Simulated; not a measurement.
# GeAsH3 (singlet): correlated methods under varied settings

Aim: run GeAsH3 (singlet) at one geometry under a spread of methods and options, and see what each costs and gives.

Method: the settings change from run to run; program: unnamed code, Gaussian basis.

18 further runs of the same task are left out: 5 that didn't finish, 13 set aside as unsound or not needed.

### Step 1. The geometry

The geometry is a PBE0/def2-TZVP stationary point (not a proven minimum). No spin-orbit coupling is included. The filled d shell of Ge, As may be among the frozen orbitals whatever the setting's name suggests; the logs give the count.

5 atoms, charge 0, spin multiplicity 1.

Atoms are counted from 1 here; the program's logs count them from 0.

Bond lengths: Ge1–As2 2.435 Å, Ge1–H3 1.595 Å, As2–H4 1.516 Å, As2–H5 1.517 Å. Angles: As2–Ge1–H3 89.4°, Ge1–As2–H4 98.1°, Ge1–As2–H5 97.7°, H4–As2–H5 96.1°.

Coordinates:

```mol
AsGeH3
  3D, bonds by distance, orders not assigned

  5  4  0  0  0  0  0  0  0  0999 V2000
   -0.0221    0.0387    1.2465 Ge  0  0
    0.0461   -0.0191   -1.1873 As  0  0
    0.0346   -1.5552    1.2681 H   0  0
   -1.0659   -1.0261   -1.4072 H   0  0
   -0.8012    1.2133   -1.4433 H   0  0
  1  2  8  0
  1  3  8  0
  2  4  8  0
  2  5  8  0
M  END
```

### Step 2. CISD/cc-pVDZ

The input, in.yaml:

```yaml
crystal:
  periodic: [false, false, false]
  atoms:
    - {symbol: Ge, position_ang: [-0.022102, 0.038653, 1.246543]}
    - {symbol: As, position_ang: [0.046082, -0.019073, -1.187293]}
    - {symbol: H, position_ang: [0.034626, -1.555165, 1.268133]}
    - {symbol: H, position_ang: [-1.065901, -1.026058, -1.407248]}
    - {symbol: H, position_ang: [-0.801201, 1.213287, -1.443306]}
basis:
  gaussian: {orbitals: cc-pVDZ}
correlation: {active_space: {ras: {orbitals: [6, 0, 35], electrons: 12, max_holes: 2, max_particles: 2}, fixed_orbitals: true}}
accuracy: high
output: {forces: true}
```

Command:

```bash
dft run in.yaml --threads 1 --pin off --events-out ev --progress --plain --max-ram 2393MiB
```

Standard output:

```text
Functional definition: HF
  name "HF"
  cite "Fock, Z. Phys. 61, 126 (1930) doi:10.1007/BF01340294"
  parent pbe
  exchange = exact_x
  correlation = 0
1500 factors; integrals over basis functions are off by at most 4.5e-9 eV
mean field evaluation 1: about -117313.5937 eV, gradient 1.0e1 eV
mean field evaluation 2: about -117313.6034 eV, gradient 1.0e1 eV
mean field evaluation 4: about -117314.2397 eV, gradient 1.3e0 eV
mean field evaluation 8: about -117314.2539 eV, gradient 2.0e-2 eV
mean field -117314.25388118 eV, -4311.2193116759 hartree, gradient 1.2e-8 eV, S^2 0.000000; 0 other end points of the search recorded, 0 dependent functions left out
reference -117314.25388118 eV, -4311.2193116759 hartree; 34, 34 occupied and 35, 35 virtual orbitals, 1500 factors
state -117319.94900000 eV, -4311.4286034323 hartree
the calculation of the forces begins
mean field evaluation 16: about -117314.2539 eV, gradient 1.2e-8 eV
Total energy: -117319.94900000 eV, -4311.4286034323 hartree
Atom 0 at    -0.022102     0.038653     1.246543 Å, force    -0.007190    -0.087611     0.293127 eV/Å
Atom 1 at     0.046082    -0.019073    -1.187293 Å, force    -0.017639     0.051138    -0.344026 eV/Å
Atom 2 at     0.034626    -1.555165     1.268133 Å, force     0.005041     0.039393     0.065477 eV/Å
Atom 3 at    -1.065901    -1.026058    -1.407248 Å, force     0.004383     0.005978     0.006215 eV/Å
Atom 4 at    -0.801201     1.213287    -1.443306 Å, force     0.015406    -0.008897    -0.020794 eV/Å
Dipole moment:    -0.106832     0.010387     0.076073 e Å
```

Run time: 9.5 s. Hardware: 1 thread of Arm Neoverse V2, shared host.

From the report: 62,371 determinants.

### Step 3. CASSCF(2,6)/STO-3G

in.yaml, as its differences from that of step 2:

```diff
@@ -9,5 +9,4 @@
 basis:
-  gaussian: {orbitals: cc-pVDZ}
-correlation: {active_space: {ras: {orbitals: [6, 0, 35], electrons: 12, max_holes: 2, max_particles: 2}, fixed_orbitals: true}}
-accuracy: high
+  gaussian: {orbitals: STO-3G, fitting: {mean_field: def2-universal-jkfit}}
+correlation: {active_space: {window: {electrons: 2, orbitals: 6}}}
 output: {forces: true}
```

Launched as before.

Standard output (excerpt; [...] marks lines left out):

```text
Functional definition: HF
  name "HF"
  cite "Fock, Z. Phys. 61, 126 (1930) doi:10.1007/BF01340294"
  parent pbe
[...]
586 factors; integrals over basis functions are off by at most 1.7e-2 eV
[...]
mean field -115994.85232514 eV, -4262.7321988139 hartree, gradient 2.7e-6 eV, S^2 0.000000; 0 other end points of the search recorded, 0 dependent functions left out
reference -115994.85232514 eV, -4262.7321988139 hartree; 34, 34 occupied and 5, 5 virtual orbitals, 586 factors
state -115995.29580338 eV, -4262.7484963388 hartree
[...]
Total energy: -115995.29580338 eV, -4262.7484963388 hartree
Atom 0 at    -0.022102     0.038653     1.246543 Å, force     0.089627    -2.375338    -0.833188 eV/Å
Atom 1 at     0.046082    -0.019073    -1.187293 Å, force    -1.847486     0.401300     0.225394 eV/Å
Atom 2 at     0.034626    -1.555165     1.268133 Å, force    -0.083668     2.215429     0.127684 eV/Å
Atom 3 at    -1.065901    -1.026058    -1.407248 Å, force     1.053814     1.125201     0.261875 eV/Å
Atom 4 at    -0.801201     1.213287    -1.443306 Å, force     0.787713    -1.366592     0.218235 eV/Å
Dipole moment:    -0.174961    -0.005405     0.216748 e Å
```

Run time: 1.1 s. Hardware: 1 thread of Arm Neoverse V2, shared host.

From the report: 36 determinants; active occupations 1.94, 0.05, 0.01, 0.00, 0.00, 0.00.

### Step 4. HF/cc-pVDZ

in.yaml, as its differences from that of step 3:

```diff
@@ -9,4 +9,5 @@
 basis:
-  gaussian: {orbitals: STO-3G, fitting: {mean_field: def2-universal-jkfit}}
-correlation: {active_space: {window: {electrons: 2, orbitals: 6}}}
-output: {forces: true}
+  gaussian: {orbitals: cc-pVDZ}
+magnetization: {spin_polarized: false}
+hamiltonian: {xc: hf}
+output: {orbitals: {seedname: orbitals}}
```

Launched as before.

Standard output:

```text
Functional definition: HF
  name "HF"
  cite "Fock, Z. Phys. 61, 126 (1930) doi:10.1007/BF01340294"
  parent pbe
  exchange = exact_x
  correlation = 0
787 factors; integrals over basis functions are off by at most 1.1e-3 eV
mean field evaluation 1: about -117313.6029 eV, gradient 1.0e1 eV
mean field evaluation 2: about -117313.6051 eV, gradient 1.0e1 eV
mean field evaluation 4: about -117314.2386 eV, gradient 1.3e0 eV
mean field evaluation 8: about -117314.2537 eV, gradient 9.4e-3 eV
mean field -117314.25374743 eV, -4311.2193067608 hartree, gradient 4.3e-5 eV, S^2 0.000000; 0 other end points of the search recorded, 0 dependent functions left out
reference -117314.25374743 eV, -4311.2193067608 hartree; 34, 34 occupied and 35, 35 virtual orbitals, 787 factors
Total energy: -117314.25374743 eV, -4311.2193067608 hartree
```

Run time: 1.3 s. Hardware: 1 thread of Arm Neoverse V2, shared host.

### Step 5. BCCD on UHF/cc-pVDZ

in.yaml, as its differences from that of step 4:

```diff
@@ -10,4 +10,4 @@
   gaussian: {orbitals: cc-pVDZ}
-magnetization: {spin_polarized: false}
-hamiltonian: {xc: hf}
-output: {orbitals: {seedname: orbitals}}
+magnetization: {spin_polarized: true, initial_magnetization: 0}
+correlation: {method: bccd, electrons: outside_noble_gas}
+scf: {lower_state_search: full}
```

Launched as before.

Standard output (excerpt; [...] marks lines left out):

```text
Functional definition: HF
  name "HF"
  cite "Fock, Z. Phys. 61, 126 (1930) doi:10.1007/BF01340294"
  parent pbe
[...]
787 factors; integrals over basis functions are off by at most 1.1e-3 eV
[...]
mean field -117314.26562110 eV, -4311.2197431100 hartree, gradient 1.6e-6 eV, S^2 0.161608; 5 other end points of the search recorded, 0 dependent functions left out
determinant -117314.26562110 eV, -4311.2197431100 hartree, with singles and doubles -117320.53158217 eV, -4311.4500129323 hartree
determinant -117312.76985786 eV, -4311.1647748250 hartree, with singles and doubles -117318.75573235 eV, -4311.3847516553 hartree
28 core orbitals not correlated: weight in the atoms' cores, before any rotation towards them, 1.000 or more for the frozen orbitals, at most 0.000 for the correlated occupied ones
reference -117314.26562110 eV, -4311.2197431100 hartree; 6, 6 occupied and 35, 35 virtual orbitals, 787 factors
second order -5.09285383 eV of doubles, -0.00000000 eV of singles
cycle   1  -6.28401412 eV  change   -1.8e-2 eV  update   1.8e-2
[...]
cycle  12  -6.27409439 eV  change   -4.0e-6 eV  update   1.0e-5
Total energy: -117320.53971548 eV, -4311.4503118261 hartree
```

Wall time 10 s (1 thread of Arm Neoverse V2, shared host).

From the report: ⟨S²⟩ of the determinant 0.162 (pure singlet: 0.00); correlation -6.2741 eV; largest double amplitude 0.07.

### Step 6. NEVPT2(2,3)/6-31G

in.yaml, as its differences from that of step 5:

```diff
@@ -9,5 +9,6 @@
 basis:
-  gaussian: {orbitals: cc-pVDZ}
-magnetization: {spin_polarized: true, initial_magnetization: 0}
-correlation: {method: bccd, electrons: outside_noble_gas}
-scf: {lower_state_search: full}
+  gaussian: {orbitals: 6-31G}
+hamiltonian: {pseudopotentials: {relativity: scalar}}
+correlation: {method: sc_nevpt2, electrons: outside_noble_gas, active_space: {window: {electrons: 2, orbitals: 3}, states: [{multiplicity: 1, weights: [1, 1, 0.5]}, {multiplicity: 3, weights: [1]}]}}
+scf: {lower_state_search: off}
+output: {forces: true}
```

The command is unchanged.

Standard output (excerpt; [...] marks lines left out):

```text
Functional definition: HF
  name "HF"
  cite "Fock, Z. Phys. 61, 126 (1930) doi:10.1007/BF01340294"
  parent pbe
[...]
1076 factors; integrals over basis functions are off by at most 1.7e-7 eV
[...]
mean field -118305.91932985 eV, -4347.6623447396 hartree, gradient 7.6e-6 eV, S^2 0.000000; 0 other end points of the search recorded, 0 dependent functions left out
reference -118305.91932985 eV, -4347.6623447396 hartree; 34, 34 occupied and 30, 30 virtual orbitals, 1076 factors
state -118306.10777376 eV, -4347.6692699257 hartree
state -118303.44263745 eV, -4347.5713279729 hartree
state -118300.17548291 eV, -4347.4512622580 hartree
state -118306.10777376 eV, -4347.6692699257 hartree; corrected -118308.75294473 eV, -4347.7664781659 hartree
state -118303.44263745 eV, -4347.5713279729 hartree; corrected -118306.37256547 eV, -4347.6790008414 hartree
state -118300.17548291 eV, -4347.4512622580 hartree; corrected -118303.07380563 eV, -4347.5577736535 hartree
state -118304.78848233 eV, -4347.6207868599 hartree
state -118304.78848233 eV, -4347.6207868599 hartree; corrected -118307.49907751 eV, -4347.7203993954 hartree
[...]
WARN: the results are in doubt because close orbitals or states may skew the forces
Total energy: -118306.90328301 eV, -4347.6985043513 hartree
Relativity: scalar
Atom 0 at    -0.022102     0.038653     1.246543 Å, force    -0.092814    -0.586951     0.625329 eV/Å
Atom 1 at     0.046082    -0.019073    -1.187293 Å, force     0.486652     0.586936    -0.949948 eV/Å
Atom 2 at     0.034626    -1.555165     1.268133 Å, force     0.154411    -0.044488     0.714604 eV/Å
Atom 3 at    -1.065901    -1.026058    -1.407248 Å, force    -0.426560    -0.129216     0.005193 eV/Å
Atom 4 at    -0.801201     1.213287    -1.443306 Å, force    -0.121689     0.173719    -0.395178 eV/Å
Dipole moment:    -0.128888     0.048423    -0.172588 e Å
In doubt: close orbitals or states may skew the forces
Checks for a lower state left out: stability, starts, cluster_reference, orbital_swaps, neighbouring_geometries, increment
```

Wall time 11 s (1 thread of Arm Neoverse V2, shared host); peak memory 0.28 GiB.

From the report: 9 determinants; active occupations (of the averaged states) 1.13, 0.86, 0.01. Mind the lines of doubt at the end of the log.

### Step 7. BCCD(T) on RHF/6-31G*

The input, in.yaml:

```yaml
crystal:
  periodic: [false, false, false]
  atoms:
    - {symbol: Ge, position_ang: [-0.022102, 0.038653, 1.246543]}
    - {symbol: As, position_ang: [0.046082, -0.019073, -1.187293]}
    - {symbol: H, position_ang: [0.034626, -1.555165, 1.268133]}
    - {symbol: H, position_ang: [-1.065901, -1.026058, -1.407248]}
    - {symbol: H, position_ang: [-0.801201, 1.213287, -1.443306]}
basis:
  gaussian: {orbitals: "6-31G*"}
magnetization: {spin_polarized: false}
correlation: {method: bccd_t, electrons: outside_noble_gas}
output: {forces: true}
```

Same command.

Standard output (excerpt; [...] marks lines left out):

```text
Functional definition: HF
  name "HF"
  cite "Fock, Z. Phys. 61, 126 (1930) doi:10.1007/BF01340294"
  parent pbe
[...]
738 factors; integrals over basis functions are off by at most 9.7e-4 eV
[...]
mean field -117300.02294012 eV, -4310.6963342382 hartree, gradient 1.9e-6 eV, S^2 0.000000; 0 other end points of the search recorded, 0 dependent functions left out; unrestricted orbitals would lower it
28 core orbitals not correlated: weight in the atoms' cores, before any rotation towards them, 1.000 or more for the frozen orbitals, at most 0.000 for the correlated occupied ones
reference -117300.02294012 eV, -4310.6963342382 hartree; 6, 6 occupied and 42, 42 virtual orbitals, 738 factors
second order -4.56796990 eV of doubles, -0.00000000 eV of singles
cycle   1  -5.28847536 eV  change   -7.2e-1 eV  update   8.4e-2
[...]
cycle  13  -5.61068203 eV  change    1.9e-6 eV  update   2.8e-6
perturbative correction -0.18570304 eV, -0.0068244610 hartree
[...]
Total energy: -117305.81932520 eV, -4310.9093474609 hartree
Atom 0 at    -0.022102     0.038653     1.246543 Å, force     0.007099     0.256871     0.334398 eV/Å
Atom 1 at     0.046082    -0.019073    -1.187293 Å, force     0.395580     0.007125    -0.217957 eV/Å
Atom 2 at     0.034626    -1.555165     1.268133 Å, force     0.012035    -0.295483     0.057960 eV/Å
Atom 3 at    -1.065901    -1.026058    -1.407248 Å, force    -0.245452    -0.231625    -0.074971 eV/Å
Atom 4 at    -0.801201     1.213287    -1.443306 Å, force    -0.169261     0.263112    -0.099430 eV/Å
Dipole moment:    -0.156537    -0.036353     0.038011 e Å
```

Run time: 6 s. Hardware: 1 thread of Arm Neoverse V2, shared host.

From the report: correlation -5.7964 eV; largest double amplitude 0.07.

### Step 8. BCCD/cc-pVDZ

in.yaml, as its differences from that of step 7:

```diff
@@ -9,5 +9,6 @@
 basis:
-  gaussian: {orbitals: "6-31G*"}
-magnetization: {spin_polarized: false}
-correlation: {method: bccd_t, electrons: outside_noble_gas}
+  gaussian: {orbitals: cc-pVDZ}
+magnetization: {spin_polarized: true, initial_magnetization: 0}
+hamiltonian: {xc: {name: r2SCAN}}
+correlation: {method: bccd, electrons: outside_noble_gas}
 output: {forces: true}
```

Launched as before.

Standard output (excerpt; [...] marks lines left out):

```text
Functional definition: r2SCAN
  name "r2SCAN"
  cite "Furness, Kaplan, Ning, Perdew & Sun, J. Phys. Chem. Lett. 11, 8208 (2020) doi:10.1021/acs.jpclett.0c02405"
  cite "Furness, Kaplan, Ning, Perdew & Sun, J. Phys. Chem. Lett. 11, 9248 (2020) doi:10.1021/acs.jpclett.0c03077"
  parent r2scan
[...]
787 factors; integrals over basis functions are off by at most 1.1e-3 eV
[...]
mean field -117405.19449196 eV, -4314.5613174806 hartree, gradient 2.5e-6 eV, S^2 0.000000; 2 other end points of the search recorded, 0 dependent functions left out
28 core orbitals not correlated: weight in the atoms' cores, before any rotation towards them, 0.999 or more for the frozen orbitals, at most 0.000 for the correlated occupied ones
reference -117313.44279872 eV, -4311.1895049453 hartree; 6, 6 occupied and 35, 35 virtual orbitals, 787 factors
second order -5.53186774 eV of doubles, -0.31842522 eV of singles
cycle   1  -6.41005137 eV  change   -5.7e-1 eV  update   7.7e-2
[...]
cycle  16  -6.70574045 eV  change    9.6e-8 eV  update   1.4e-7
[...]
Total energy: -117320.14853917 eV, -4311.4359363616 hartree
Atom 0 at    -0.022102     0.038653     1.246543 Å, force    -0.012450     0.022277     0.371098 eV/Å
Atom 1 at     0.046082    -0.019073    -1.187293 Å, force     0.132777     0.026517    -0.378915 eV/Å
Atom 2 at     0.034626    -1.555165     1.268133 Å, force     0.008234    -0.061212     0.058100 eV/Å
Atom 3 at    -1.065901    -1.026058    -1.407248 Å, force    -0.078828    -0.060682    -0.012657 eV/Å
Atom 4 at    -0.801201     1.213287    -1.443306 Å, force    -0.049733     0.073099    -0.037627 eV/Å
Dipole moment:    -0.106997     0.011411     0.066354 e Å
```

It took 26 s on 1 thread of Arm Neoverse V2, shared host; peak memory 0.29 GiB.

From the report: ⟨S²⟩ of the determinant 0.000 (pure singlet: 0.00); correlation -6.7057 eV; largest double amplitude 0.07.

### Step 9. HF/cc-pVDZ

in.yaml, as its differences from that of step 8:

```diff
@@ -10,5 +10,4 @@
   gaussian: {orbitals: cc-pVDZ}
-magnetization: {spin_polarized: true, initial_magnetization: 0}
-hamiltonian: {xc: {name: r2SCAN}}
-correlation: {method: bccd, electrons: outside_noble_gas}
-output: {forces: true}
+magnetization: {spin_polarized: false}
+hamiltonian: {xc: hf, pseudopotentials: {relativity: scalar}}
+output: {orbitals: {seedname: orbitals}}
```

The command is unchanged.

Standard output:

```text
Functional definition: HF
  name "HF"
  cite "Fock, Z. Phys. 61, 126 (1930) doi:10.1007/BF01340294"
  parent pbe
  exchange = exact_x
  correlation = 0
788 factors; integrals over basis functions are off by at most 1.1e-3 eV
mean field evaluation 1: about -118307.3740 eV, gradient 1.0e1 eV
mean field evaluation 2: about -118307.3754 eV, gradient 1.0e1 eV
mean field evaluation 4: about -118308.0050 eV, gradient 1.3e0 eV
mean field evaluation 8: about -118308.0209 eV, gradient 8.0e-3 eV
mean field -118308.02092615 eV, -4347.7395769792 hartree, gradient 3.0e-5 eV, S^2 0.000000; 0 other end points of the search recorded, 0 dependent functions left out
reference -118308.02092615 eV, -4347.7395769792 hartree; 34, 34 occupied and 35, 35 virtual orbitals, 788 factors
Total energy: -118308.02092615 eV, -4347.7395769792 hartree
Relativity: scalar
```

Wall time 1.3 s (1 thread of Arm Neoverse V2, shared host).

### Step 10. BCCD on UHF/cc-pVDZ

in.yaml, as its differences from that of step 9:

```diff
@@ -10,4 +10,4 @@
   gaussian: {orbitals: cc-pVDZ}
-magnetization: {spin_polarized: false}
-hamiltonian: {xc: hf, pseudopotentials: {relativity: scalar}}
-output: {orbitals: {seedname: orbitals}}
+magnetization: {spin_polarized: true, initial_magnetization: 0}
+correlation: {method: bccd, electrons: outside_noble_gas}
+output: {forces: true}
```

Launched as before.

Standard output (excerpt; [...] marks lines left out):

```text
Functional definition: HF
  name "HF"
  cite "Fock, Z. Phys. 61, 126 (1930) doi:10.1007/BF01340294"
  parent pbe
[...]
787 factors; integrals over basis functions are off by at most 1.1e-3 eV
[...]
mean field -117314.26562110 eV, -4311.2197431100 hartree, gradient 1.6e-6 eV, S^2 0.161608; 5 other end points of the search recorded, 0 dependent functions left out
determinant -117314.26562110 eV, -4311.2197431100 hartree, with singles and doubles -117320.53158217 eV, -4311.4500129323 hartree
determinant -117312.76985786 eV, -4311.1647748250 hartree, with singles and doubles -117318.75573235 eV, -4311.3847516553 hartree
28 core orbitals not correlated: weight in the atoms' cores, before any rotation towards them, 1.000 or more for the frozen orbitals, at most 0.000 for the correlated occupied ones
reference -117314.26562110 eV, -4311.2197431100 hartree; 6, 6 occupied and 35, 35 virtual orbitals, 787 factors
second order -5.09285383 eV of doubles, -0.00000000 eV of singles
cycle   1  -6.28401412 eV  change   -1.8e-2 eV  update   1.8e-2
[...]
cycle  17  -6.27409351 eV  change   -1.4e-7 eV  update   2.6e-7
[...]
Total energy: -117320.53971461 eV, -4311.4503117939 hartree
Atom 0 at    -0.022102     0.038653     1.246543 Å, force    -0.012466     0.016217     0.361739 eV/Å
Atom 1 at     0.046082    -0.019073    -1.187293 Å, force     0.122026     0.025082    -0.371374 eV/Å
Atom 2 at     0.034626    -1.555165     1.268133 Å, force     0.007539    -0.052650     0.054552 eV/Å
Atom 3 at    -1.065901    -1.026058    -1.407248 Å, force    -0.071899    -0.054854    -0.010529 eV/Å
Atom 4 at    -0.801201     1.213287    -1.443306 Å, force    -0.045199     0.066205    -0.034389 eV/Å
Dipole moment:    -0.106158     0.012159     0.065669 e Å
```

Wall time 17 s (1 thread of Arm Neoverse V2, shared host); peak memory 0.26 GiB.

From the report: ⟨S²⟩ of the determinant 0.162 (pure singlet: 0.00); correlation -6.2741 eV; largest double amplitude 0.07.

### Step 11. The runs in one table

 † marks a result that the program doubts.

| level | correlated | functions | energy (eV) | time |
| --- | --- | --- | --- | --- |
| CISD/cc-pVDZ | outside noble gas | 69 | -117319.9490 | 9.5 s |
| CASSCF(2,6)/STO-3G |  | 39 | -115995.2958 | 1.1 s |
| HF/cc-pVDZ |  | 69 | -117314.2537 | 1.3 s |
| BCCD on UHF/cc-pVDZ | outside noble gas | 69 | -117320.5397 | 10 s |
| NEVPT2(2,3)/6-31G (mean of several states, relativity set) † | outside noble gas | 64 | -118306.9033 | 11 s |
| BCCD(T) on RHF/6-31G* | outside noble gas | 76 | -117305.8193 | 6 s |
| BCCD/cc-pVDZ (on r2SCAN orbitals) | outside noble gas | 69 | -117320.1485 | 26 s |
| HF/cc-pVDZ (relativity set) |  | 69 | -118308.0209 | 1.3 s |
| BCCD on UHF/cc-pVDZ | outside noble gas | 69 | -117320.5397 | 17 s |

### Step 12. Summary of results

| quantity | value |
| --- | --- |
| runs | 9 |
| quickest | CASSCF(2,6)/STO-3G, 1.1 s |
| slowest | BCCD/cc-pVDZ (on r2SCAN orbitals), 26 s |

**Reading.** Total energies in different bases, with other cores or another treatment of relativity can't be set against each other. BCCD/cc-pVDZ (on r2SCAN orbitals) took 23 times as long as CASSCF(2,6)/STO-3G; the jobs differ in more than the method.
